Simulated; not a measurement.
# GeH2Cl2 (singlet): correlated methods under varied settings at a displaced geometry (v2)

What do other methods and options give for GeH2Cl2 (singlet) at this geometry, and how long do they take?

The runs use an electronic-structure code, Gaussian basis; the settings change from run to run.

11 further runs of the same task are left out: 5 that didn't finish, 6 set aside as unsound or not needed.

**1. The geometry**

The geometry is a PBE0/def2-TZVP stationary point (not a proven minimum) with its atoms shifted at random (size 0.100 Å). No spin-orbit coupling is included. The filled d shell of Ge may be among the frozen orbitals whatever the setting's name suggests; the logs give the count.

5 atoms, charge 0, spin multiplicity 1.

Atoms are counted from 1 here; the program's logs count them from 0.

Bond lengths: Ge1–Cl2 2.142 Å, Ge1–Cl3 2.131 Å, Ge1–H4 1.568 Å, Ge1–H5 1.675 Å. Angles: Cl2–Ge1–Cl3 108.3°, Cl2–Ge1–H4 114.2°, Cl2–Ge1–H5 102.5°, Cl3–Ge1–H4 110.5°, Cl3–Ge1–H5 108.6°, H4–Ge1–H5 112.3°.

Coordinates:

```xyz
5
Cl2GeH2
Ge    0.0624   -0.5940   -0.0032
Cl   -0.1024    0.6672   -1.7268
Cl   -0.0258    0.6348    1.7353
H     1.3520   -1.4858    0.0184
H    -1.3405   -1.5050   -0.0845
```

**2. CISD/cc-pVDZ**

The input, in.yaml:

```yaml
crystal:
  periodic: [false, false, false]
  atoms:
    - {symbol: Ge, position_ang: [0.062437, -0.593970, -0.003242]}
    - {symbol: Cl, position_ang: [-0.102438, 0.667222, -1.726819]}
    - {symbol: Cl, position_ang: [-0.025817, 0.634798, 1.735341]}
    - {symbol: H, position_ang: [1.351986, -1.485850, 0.018385]}
    - {symbol: H, position_ang: [-1.340463, -1.504983, -0.084498]}
basis:
  gaussian: {orbitals: cc-pVDZ}
correlation: {active_space: {ras: {orbitals: [10, 0, 39], electrons: 20, max_holes: 2, max_particles: 2}, fixed_orbitals: true}}
scf: {lower_state_search: full}
output: {forces: true}
```

Run with:

```console
> dft run in.yaml --threads 1 --pin off --events-out ev --progress --plain --max-ram 2393MiB
```

Output:

```text
Functional definition: HF
  name "HF"
  cite "Fock, Z. Phys. 61, 126 (1930) doi:10.1007/BF01340294"
  parent pbe
  exchange = exact_x
  correlation = 0
801 factors; integrals over basis functions are off by at most 1.1e-3 eV
mean field evaluation 1: about -81512.8003 eV, gradient 1.8e1 eV
mean field evaluation 2: about -81512.8044 eV, gradient 1.8e1 eV
mean field evaluation 4: about -81513.9175 eV, gradient 1.3e0 eV
mean field evaluation 8: about -81513.9279 eV, gradient 4.3e-4 eV
mean field -81513.92785037 eV, -2995.5815963765 hartree, gradient 2.4e-6 eV, S^2 0.000000; 0 other end points of the search recorded, 0 dependent functions left out
reference -81513.92785037 eV, -2995.5815963765 hartree; 34, 34 occupied and 39, 39 virtual orbitals, 801 factors
state -81523.55206094 eV, -2995.9352795914 hartree
the calculation of the forces begins
Total energy: -81523.55206094 eV, -2995.9352795914 hartree
Atom 0 at     0.062437    -0.593970    -0.003242 Å, force    -1.584957    -1.971578    -0.294814 eV/Å
Atom 1 at    -0.102438     0.667222    -1.726819 Å, force     0.264974     0.169616    -0.230119 eV/Å
Atom 2 at    -0.025817     0.634798     1.735341 Å, force     0.084854     0.201464     0.354650 eV/Å
Atom 3 at     1.351986    -1.485850     0.018385 Å, force    -0.514958     0.592198    -0.085525 eV/Å
Atom 4 at    -1.340463    -1.504983    -0.084498 Å, force     1.750086     1.008300     0.255807 eV/Å
Dipole moment:     0.110745    -0.378474     0.017605 e Å
```

It took 42 s on 1 thread of Intel Xeon at 2.50GHz, shared host; peak memory 0.36 GiB.

From the report: 219,571 determinants.

**3. BCCD on RHF/cc-pVDZ**

in.yaml: that of step 2 with these lines changed.

```diff
@@ -10,4 +10,4 @@
   gaussian: {orbitals: cc-pVDZ}
-correlation: {active_space: {ras: {orbitals: [10, 0, 39], electrons: 20, max_holes: 2, max_particles: 2}, fixed_orbitals: true}}
-scf: {lower_state_search: full}
-output: {forces: true}
+magnetization: {spin_polarized: false}
+correlation: {method: bccd, electrons: outside_noble_gas}
+scf: {omitted_lower_state_checks: [cluster_reference]}
```

The command is unchanged.

Output, cut to the lines that bear on the results:

```text
Functional definition: HF
  name "HF"
  cite "Fock, Z. Phys. 61, 126 (1930) doi:10.1007/BF01340294"
  parent pbe
[...]
801 factors; integrals over basis functions are off by at most 1.1e-3 eV
[...]
mean field -81513.92785037 eV, -2995.5815963765 hartree, gradient 2.4e-6 eV, S^2 0.000000; 0 other end points of the search recorded, 0 dependent functions left out
24 core orbitals not correlated: weight in the atoms' cores, before any rotation towards them, 0.998 or more for the frozen orbitals, at most 0.001 for the correlated occupied ones
reference -81513.92785037 eV, -2995.5815963765 hartree; 10, 10 occupied and 39, 39 virtual orbitals, 801 factors
second order -9.86091689 eV of doubles, -0.00000000 eV of singles
cycle   1  -10.64195211 eV  change   -7.8e-1 eV  update   6.7e-2
[...]
cycle   8  -10.90891795 eV  change   -8.0e-6 eV  update   1.7e-5
Total energy: -81524.83676832 eV, -2995.9824917168 hartree
Checks for a lower state left out: cluster_reference
```

It took 6.5 s on 1 thread of Intel Xeon at 2.50GHz, shared host.

From the report: correlation -10.9089 eV; largest double amplitude 0.03.

**4. BCCD on RHF/STO-3G**

in.yaml: that of step 3 with these lines changed.

```diff
@@ -9,5 +9,5 @@
 basis:
-  gaussian: {orbitals: cc-pVDZ}
+  gaussian: {orbitals: STO-3G}
 magnetization: {spin_polarized: false}
 correlation: {method: bccd, electrons: outside_noble_gas}
-scf: {omitted_lower_state_checks: [cluster_reference]}
+scf: {lower_state_search: off}
```

Same command.

Output, cut to the lines that bear on the results:

```text
Functional definition: HF
  name "HF"
  cite "Fock, Z. Phys. 61, 126 (1930) doi:10.1007/BF01340294"
  parent pbe
[...]
398 factors; integrals over basis functions are off by at most 1.6e-5 eV
[...]
mean field -80604.86142428 eV, -2962.1740214050 hartree, gradient 5.8e-6 eV, S^2 0.000000; 0 other end points of the search recorded, 0 dependent functions left out
24 core orbitals not correlated, not the lowest: weight in the atoms' cores, before any rotation towards them, 0.967 or more for the frozen orbitals, at most 0.021 for the correlated occupied ones
reference -80604.86142428 eV, -2962.1740214050 hartree; 10, 10 occupied and 4, 4 virtual orbitals, 398 factors
second order -1.19721860 eV of doubles, -0.00000000 eV of singles
cycle   1  -1.52491818 eV  change   -3.3e-1 eV  update   5.5e-2
[...]
cycle   7  -1.71166277 eV  change    1.8e-5 eV  update   1.5e-5
Total energy: -80606.57308705 eV, -2962.2369238516 hartree
Checks for a lower state left out: stability, starts, cluster_reference, orbital_swaps, neighbouring_geometries, increment
```

Run time: 1 s. Hardware: 1 thread of Intel Xeon at 2.50GHz, shared host.

From the report: correlation -1.7117 eV; largest double amplitude 0.05.

**5. HF/def2-mTZVP**

in.yaml: that of step 4 with these lines changed.

```diff
@@ -9,5 +9,6 @@
 basis:
-  gaussian: {orbitals: STO-3G}
+  gaussian: {orbitals: def2-mTZVP}
 magnetization: {spin_polarized: false}
-correlation: {method: bccd, electrons: outside_noble_gas}
+hamiltonian: {xc: hf}
 scf: {lower_state_search: off}
+output: {forces: true, orbitals: {seedname: orbitals}}
```

Launched as before.

Output, cut to the lines that bear on the results:

```text
Functional definition: HF
  name "HF"
  cite "Fock, Z. Phys. 61, 126 (1930) doi:10.1007/BF01340294"
  parent pbe
[...]
782 factors; integrals over basis functions are off by at most 6.7e-4 eV
[...]
mean field -81514.91655484 eV, -2995.6179305953 hartree, gradient 2.8e-6 eV, S^2 0.000000; 0 other end points of the search recorded, 0 dependent functions left out
[...]
reference -81514.91655484 eV, -2995.6179305953 hartree; 34, 34 occupied and 52, 52 virtual orbitals, 782 factors
Total energy: -81514.91655484 eV, -2995.6179305953 hartree
Atom 0 at     0.062437    -0.593970    -0.003242 Å, force    -1.678579    -1.970070    -0.297311 eV/Å
Atom 1 at    -0.102438     0.667222    -1.726819 Å, force     0.300083     0.082359    -0.087127 eV/Å
Atom 2 at    -0.025817     0.634798     1.735341 Å, force     0.100256     0.107760     0.202444 eV/Å
Atom 3 at     1.351986    -1.485850     0.018385 Å, force    -0.607650     0.685515    -0.093028 eV/Å
Atom 4 at    -1.340463    -1.504983    -0.084498 Å, force     1.885890     1.094435     0.275022 eV/Å
Dipole moment:     0.122402    -0.427276     0.018965 e Å
Checks for a lower state left out: stability, starts, cluster_reference, orbital_swaps, neighbouring_geometries, increment
```

Run time: 4.4 s. Hardware: 1 thread of Intel Xeon at 2.50GHz, shared host.

**6. NEVPT2(12,7)/STO-3G**

in.yaml: that of step 5 with these lines changed.

```diff
@@ -9,6 +9,4 @@
 basis:
-  gaussian: {orbitals: def2-mTZVP}
-magnetization: {spin_polarized: false}
-hamiltonian: {xc: hf}
-scf: {lower_state_search: off}
-output: {forces: true, orbitals: {seedname: orbitals}}
+  gaussian: {orbitals: STO-3G}
+correlation: {method: sc_nevpt2, electrons: outside_noble_gas, active_space: {window: {electrons: 12, orbitals: 7}}}
+accuracy: high
```

Same command.

Output, cut to the lines that bear on the results:

```text
Functional definition: HF
  name "HF"
  cite "Fock, Z. Phys. 61, 126 (1930) doi:10.1007/BF01340294"
  parent pbe
[...]
628 factors; integrals over basis functions are off by at most 2.0e-8 eV
[...]
mean field -80604.86167921 eV, -2962.1740307733 hartree, gradient 3.7e-8 eV, S^2 0.000000; 0 other end points of the search recorded, 0 dependent functions left out
reference -80604.86167921 eV, -2962.1740307733 hartree; 34, 34 occupied and 4, 4 virtual orbitals, 628 factors
state -80605.38524417 eV, -2962.1932714309 hartree
state -80605.38524417 eV, -2962.1932714309 hartree; corrected -80606.11845526 eV, -2962.2202164414 hartree
state -80605.12084450 eV, -2962.1835549220 hartree
state -80605.12084450 eV, -2962.1835549220 hartree; corrected -80606.04935972 eV, -2962.2176772270 hartree
state -80605.38524417 eV, -2962.1932714309 hartree; corrected -80606.11845526 eV, -2962.2202164414 hartree
[...]
WARN: 4 active orbitals are nearly empty or full. The corrections depend on them more than the energy does, and are more stable in an active space without them
Total energy: -80606.11845526 eV, -2962.2202164414 hartree
```

Run time: 22 s. Hardware: 1 thread of Intel Xeon at 2.50GHz, shared host.

From the report: 49 determinants; active occupations 2.00, 2.00, 2.00, 2.00, 2.00, 1.96, 0.04. The report marks this result as in doubt.

**7. MP2 on UHF/cc-pVDZ**

in.yaml: that of step 6 with these lines changed.

```diff
@@ -9,4 +9,6 @@
 basis:
-  gaussian: {orbitals: STO-3G}
-correlation: {method: sc_nevpt2, electrons: outside_noble_gas, active_space: {window: {electrons: 12, orbitals: 7}}}
+  gaussian: {orbitals: cc-pVDZ}
+magnetization: {spin_polarized: true, initial_magnetization: 0}
+correlation: {method: mp2, electrons: outside_noble_gas}
 accuracy: high
+output: {forces: true}
```

The command is unchanged.

Output, cut to the lines that bear on the results:

```text
Functional definition: HF
  name "HF"
  cite "Fock, Z. Phys. 61, 126 (1930) doi:10.1007/BF01340294"
  parent pbe
[...]
1624 factors; integrals over basis functions are off by at most 4.4e-9 eV
[...]
mean field -81513.92822718 eV, -2995.5816102240 hartree, gradient 1.7e-8 eV, S^2 0.000000; 0 other end points of the search recorded, 0 dependent functions left out
24 core orbitals not correlated: weight in the atoms' cores, before any rotation towards them, 0.998 or more for the frozen orbitals, at most 0.001 for the correlated occupied ones
reference -81513.92822718 eV, -2995.5816102240 hartree; 10, 10 occupied and 39, 39 virtual orbitals, 1624 factors
second order -9.86097442 eV of doubles, -0.00000000 eV of singles
[...]
Total energy: -81523.78920160 eV, -2995.9439943499 hartree
Atom 0 at     0.062437    -0.593970    -0.003242 Å, force    -1.573231    -1.896591    -0.291181 eV/Å
Atom 1 at    -0.102438     0.667222    -1.726819 Å, force     0.257804     0.173414    -0.242124 eV/Å
Atom 2 at    -0.025817     0.634798     1.735341 Å, force     0.083003     0.206238     0.367042 eV/Å
Atom 3 at     1.351986    -1.485850     0.018385 Å, force    -0.454663     0.546189    -0.082168 eV/Å
Atom 4 at    -1.340463    -1.504983    -0.084498 Å, force     1.687087     0.970750     0.248431 eV/Å
Dipole moment:     0.107222    -0.363330     0.017462 e Å
```

It took 29 s on 1 thread of Intel Xeon at 2.50GHz, shared host; peak memory 0.32 GiB.

From the report: ⟨S²⟩ of the determinant 0.000 (pure singlet: 0.00).

**8. MP2 on UHF/STO-3G**

in.yaml: that of step 7 with these lines changed.

```diff
@@ -9,6 +9,6 @@
 basis:
-  gaussian: {orbitals: cc-pVDZ}
+  gaussian: {orbitals: STO-3G}
 magnetization: {spin_polarized: true, initial_magnetization: 0}
-correlation: {method: mp2, electrons: outside_noble_gas}
+correlation: {method: mp2, electrons: valence}
 accuracy: high
-output: {forces: true}
+scf: {lower_state_search: full}
```

Launched as before.

Output:

```text
Functional definition: HF
  name "HF"
  cite "Fock, Z. Phys. 61, 126 (1930) doi:10.1007/BF01340294"
  parent pbe
  exchange = exact_x
  correlation = 0
628 factors; integrals over basis functions are off by at most 2.0e-8 eV
mean field evaluation 1: about -80603.3077 eV, gradient 1.1e1 eV
mean field evaluation 2: about -80603.3405 eV, gradient 1.1e1 eV
mean field evaluation 4: about -80604.8566 eV, gradient 5.8e-1 eV
mean field evaluation 8: about -80604.8617 eV, gradient 1.1e-6 eV
mean field -80604.86167921 eV, -2962.1740307733 hartree, gradient 2.6e-8 eV, S^2 0.000000; 0 other end points of the search recorded, 0 dependent functions left out
19 core orbitals not correlated: weight in the atoms' cores, before any rotation towards them, 1.000 or more for the frozen orbitals, at most 0.000 for the correlated occupied ones
reference -80604.86167921 eV, -2962.1740307733 hartree; 15, 15 occupied and 4, 4 virtual orbitals, 628 factors
second order -1.23772041 eV of doubles, -0.00000000 eV of singles
Total energy: -80606.09939962 eV, -2962.2195161595 hartree
```

It took 2.1 s on 1 thread of Intel Xeon at 2.50GHz, shared host.

From the report: ⟨S²⟩ of the determinant 0.000 (pure singlet: 0.00).

**9. HF/cc-pVDZ**

in.yaml: that of step 8 with these lines changed.

```diff
@@ -9,6 +9,5 @@
 basis:
-  gaussian: {orbitals: STO-3G}
-magnetization: {spin_polarized: true, initial_magnetization: 0}
-correlation: {method: mp2, electrons: valence}
-accuracy: high
-scf: {lower_state_search: full}
+  gaussian: {orbitals: cc-pVDZ}
+magnetization: {spin_polarized: false}
+hamiltonian: {xc: hf}
+output: {orbitals: {seedname: orbitals}}
```

The command is unchanged.

Output:

```text
Functional definition: HF
  name "HF"
  cite "Fock, Z. Phys. 61, 126 (1930) doi:10.1007/BF01340294"
  parent pbe
  exchange = exact_x
  correlation = 0
801 factors; integrals over basis functions are off by at most 1.1e-3 eV
mean field evaluation 1: about -81512.8003 eV, gradient 1.8e1 eV
mean field evaluation 2: about -81512.8044 eV, gradient 1.8e1 eV
mean field evaluation 4: about -81513.9175 eV, gradient 1.3e0 eV
mean field evaluation 8: about -81513.9279 eV, gradient 4.3e-4 eV
mean field -81513.92785037 eV, -2995.5815963765 hartree, gradient 8.5e-6 eV, S^2 0.000000; 0 other end points of the search recorded, 0 dependent functions left out
reference -81513.92785037 eV, -2995.5815963765 hartree; 34, 34 occupied and 39, 39 virtual orbitals, 801 factors
Total energy: -81513.92785037 eV, -2995.5815963765 hartree
```

Run time: 3.3 s. Hardware: 1 thread of Intel Xeon at 2.50GHz, shared host.

**10. CCSD(T) on UHF/STO-3G**

in.yaml: that of step 9 with these lines changed.

```diff
@@ -9,5 +9,6 @@
 basis:
-  gaussian: {orbitals: cc-pVDZ}
-magnetization: {spin_polarized: false}
-hamiltonian: {xc: hf}
-output: {orbitals: {seedname: orbitals}}
+  gaussian: {orbitals: STO-3G}
+magnetization: {spin_polarized: true, initial_magnetization: 0}
+correlation: {method: ccsd_t, electrons: outside_noble_gas}
+accuracy: high
+output: {forces: true}
```

Same command.

Output, cut to the lines that bear on the results:

```text
Functional definition: HF
  name "HF"
  cite "Fock, Z. Phys. 61, 126 (1930) doi:10.1007/BF01340294"
  parent pbe
[...]
628 factors; integrals over basis functions are off by at most 2.0e-8 eV
[...]
mean field -80604.86167921 eV, -2962.1740307733 hartree, gradient 2.6e-8 eV, S^2 0.000000; 0 other end points of the search recorded, 0 dependent functions left out
24 core orbitals not correlated, not the lowest: weight in the atoms' cores, before any rotation towards them, 0.967 or more for the frozen orbitals, at most 0.021 for the correlated occupied ones
reference -80604.86167921 eV, -2962.1740307733 hartree; 10, 10 occupied and 4, 4 virtual orbitals, 628 factors
second order -1.19722594 eV of doubles, -0.00000000 eV of singles
cycle   1  -1.52242456 eV  change   -3.3e-1 eV  update   5.5e-2
[...]
cycle  18  -1.71517388 eV  change   -1.1e-9 eV  update   1.1e-9
perturbative correction -0.02669650 eV, -0.0009810782 hartree
[...]
Total energy: -80606.60354958 eV, -2962.2380433289 hartree
Atom 0 at     0.062437    -0.593970    -0.003242 Å, force    -1.510971    -3.073132    -0.349299 eV/Å
Atom 1 at    -0.102438     0.667222    -1.726819 Å, force     0.278865     0.247170    -0.331647 eV/Å
Atom 2 at    -0.025817     0.634798     1.735341 Å, force     0.073848     0.285809     0.476499 eV/Å
Atom 3 at     1.351986    -1.485850     0.018385 Å, force    -1.264533     1.111486    -0.112269 eV/Å
Atom 4 at    -1.340463    -1.504983    -0.084498 Å, force     2.422791     1.428667     0.316716 eV/Å
Dipole moment:     0.110683    -0.582917     0.008249 e Å
```

Run time: 6.5 s. Hardware: 1 thread of Intel Xeon at 2.50GHz, shared host.

From the report: ⟨S²⟩ of the determinant 0.000 (pure singlet: 0.00); correlation -1.7419 eV; T1 0.006; largest double amplitude 0.05.

**11. The runs in one table**

Where basis and cores are those of an earlier RCCSDT(Q)/cc-pVDZ run (-81525.1236 eV), and the state is the same kind, the miss against it is given. † marks a result that the program doubts.

| level | correlated | functions | energy (eV) | from RCCSDT(Q) (meV) | time |
| --- | --- | --- | --- | --- | --- |
| CISD/cc-pVDZ | outside noble gas | 73 | -81523.5521 | 1571.5 | 42 s |
| BCCD on RHF/cc-pVDZ | outside noble gas | 73 | -81524.8368 | 286.8 | 6.5 s |
| BCCD on RHF/STO-3G | outside noble gas | 38 | -80606.5731 |  | 1 s |
| HF/def2-mTZVP |  | 86 | -81514.9166 |  | 4.4 s |
| NEVPT2(12,7)/STO-3G † | outside noble gas | 38 | -80606.1185 |  | 22 s |
| MP2 on UHF/cc-pVDZ | outside noble gas | 73 | -81523.7892 | 1334.4 | 29 s |
| MP2 on UHF/STO-3G | valence | 38 | -80606.0994 |  | 2.1 s |
| HF/cc-pVDZ |  | 73 | -81513.9279 | 11195.8 | 3.3 s |
| CCSD(T) on UHF/STO-3G | outside noble gas | 38 | -80606.6035 |  | 6.5 s |

**12. Results**

```
quantity                    value
    runs                        9
quickest  BCCD on RHF/STO-3G, 1 s
 slowest       CISD/cc-pVDZ, 42 s
```

**Reading.** Total energies in different bases, with other cores or another treatment of relativity can't be set against each other. CISD/cc-pVDZ took 40 times as long as BCCD on RHF/STO-3G; the jobs differ in more than the method. Among the correlated runs with a miss given, it spans +287 to +1572 meV. Hartree-Fock, CASSCF and CASCI lack dynamic correlation by design.
